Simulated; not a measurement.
# GaAs+ (quartet): inputs that go wrong at distance Ga1–As2 = 3.004 Å

2 inputs are run for GaAs+ (quartet) as typed; the log has to tell whether the result can be used and what must change.

Method: the settings change from run to run; program: unnamed code, Gaussian basis.

18 further runs of the same task are left out: 1 for a known fault of the program, 15 that didn't finish, 2 set aside as unsound or not needed. Runs told in other sessions of the task aren't counted.

## 1. The geometry

The geometry derives from a PBE0/def2-TZVP stationary point (not a proven minimum). One bond is set to the value named and the two fragments are kept rigid. No spin-orbit coupling is included. The filled d shell of Ga, As may be among the frozen orbitals whatever the setting's name suggests.

2 atoms, charge 1, spin multiplicity 4.

Atoms are counted from 1 here; the program's logs count them from 0.

No contacts short enough for the rule that draws bonds.

## 2. Try 1

in.yaml reads:

```yaml
crystal:
  periodic: [false, false, false]
  atoms:
    - {symbol: Ga, position_ang: [0.000000, 0.000000, 0.000000]}
    - {symbol: As, position_ang: [0.000000, 0.000000, 3.004000]}
basis:
  gaussian: {orbitals: def2-mTZVP}
total_charge: 1
magnetization: {spin_polarized: false, initial_magnetization: 3}
correlation: {method: sc_nevpt2, electrons: outside_noble_gas, active_space: {window: {electrons: 5, orbitals: 5}, states: [{multiplicity: 4, weights: [1, 1, 1, 1, 1, 1, 1, 1, 1, 1, 1, 1, 1, 1, 1, 1, 1, 1, 1, 1, 1, 1, 1, 1, 1, 1, 1, 1, 1, 1]}]}}
```

Run with:

```console
> dft run in.yaml --threads 1 --pin off --events-out ev --progress --plain --max-ram 2393MiB
```

What it wrote:

```text
Functional definition: HF
  name "HF"
  cite "Fock, Z. Phys. 61, 126 (1930) doi:10.1007/BF01340294"
  parent pbe
  exchange = exact_x
  correlation = 0
977 factors; integrals over basis functions are off by at most 1.6e-7 eV
mean field evaluation 1: about -113122.7169 eV, gradient 1.1e1 eV
mean field evaluation 2: about -113122.7171 eV, gradient 1.1e1 eV
mean field evaluation 4: about -113123.5500 eV, gradient 1.4e0 eV
mean field evaluation 8: about -113123.5832 eV, gradient 3.5e-3 eV
mean field -113123.58321536 eV, -4157.2150052456 hartree, gradient 1.2e-6 eV, S^2 3.750000; 0 other end points of the search recorded, 0 dependent functions left out
reference -113123.58321536 eV, -4157.2150052456 hartree; 33, 30 occupied and 39, 42 virtual orbitals, 977 factors
Error: 30 states are sought, and the space of determinants holds 24 states of this symmetry and spin
```

Run time: 1.9 s. Hardware: 1 thread of Arm Neoverse V1, shared host.

Diagnosis: The run stopped with an error. The list of states asked for (weights, spin or count) can't be met. Cure: mend what the message names.

## 3. Try 2

in.yaml reads:

```yaml
crystal:
  periodic: [false, false, false]
  atoms:
    - {symbol: Ga, position_ang: [0.000000, 0.000000, 0.000000]}
    - {symbol: As, position_ang: [0.000000, 0.000000, 3.004000]}
basis:
  gaussian: {orbitals: STO-3G, point_charges: [{charge: -0.50, position_ang: [2.996, 0.895, -0.232]}]}
total_charge: 1
magnetization: {spin_polarized: false, initial_magnetization: 3}
correlation: {method: fic_mrcisd_q, electrons: outside_noble_gas, active_space: {window: {electrons: 5, orbitals: 5}, states: [{multiplicity: 4, irrep: T2g, weights: [1]}]}}
scf: {lower_state_search: light}
```

Same command.

What it wrote:

```text
Functional definition: HF
  name "HF"
  cite "Fock, Z. Phys. 61, 126 (1930) doi:10.1007/BF01340294"
  parent pbe
  exchange = exact_x
  correlation = 0
the irreps are read with x along [0.000, -0.000, 1.000], y along [0.958, 0.286, -0.000] and z along [-0.286, 0.958, 0.000] of the geometry given
404 factors; integrals over basis functions are off by at most 4.0e-8 eV
mean field evaluation 1: about -111773.6888 eV, gradient 9.4e1 eV
mean field evaluation 2: about -111773.6942 eV, gradient 9.4e1 eV
mean field evaluation 4: about -111750.9087 eV, gradient 5.0e1 eV
mean field evaluation 8: about -111837.8942 eV, gradient 7.8e0 eV
mean field evaluation 16: about -111838.7153 eV, gradient 4.2e-1 eV
mean field evaluation 32: about -111838.8677 eV, gradient 4.0e0 eV
mean field evaluation 64: about -111839.2371 eV, gradient 1.2e-2 eV
mean field evaluation 96: about -111840.7228 eV, gradient 3.2e-1 eV
mean field evaluation 128: about -111840.7207 eV, gradient 3.3e-1 eV
mean field evaluation 160: about -111841.1548 eV, gradient 3.8e0 eV
mean field evaluation 192: about -111841.6836 eV, gradient 3.4e-2 eV
mean field evaluation 224: about -111841.3256 eV, gradient 3.3e-1 eV
mean field evaluation 256: about -111840.4805 eV, gradient 4.2e0 eV
mean field evaluation 288: about -111795.3649 eV, gradient 8.8e1 eV
mean field evaluation 320: about -111839.2371 eV, gradient 1.4e-2 eV
mean field -111841.68382723 eV, -4110.1060716346 hartree, gradient 3.0e-6 eV, S^2 3.750000; 24 other end points of the search recorded, 0 dependent functions left out
reference -111841.68382723 eV, -4110.1060716346 hartree; 33, 30 occupied and 3, 6 virtual orbitals, 404 factors
Error: the irrep T2g is not accepted for these orbitals, which take A', A'', or 1 to 2
```

Wall time 10 s (1 thread of Arm Neoverse V1, shared host).

What is wrong: The run stopped with an error. The symmetry label isn't among those of the (sub)group in which the program labels its orbitals. Fix: name an irrep that the log lists.

## 4. How the runs ended

| try | level | ended | cause | time |
| --- | --- | --- | --- | --- |
| 1 | NEVPT2(5,5)/def2-mTZVP | stopped by an error | the list of states asked for (weights, spin or count) can't be met | 1.9 s |
| 2 | MRCISD+Q(5,5)/STO-3G | stopped by an error | the symmetry label isn't among those of the (sub)group in which the program labels its orbitals | 10 s |

2 stopped by an error.
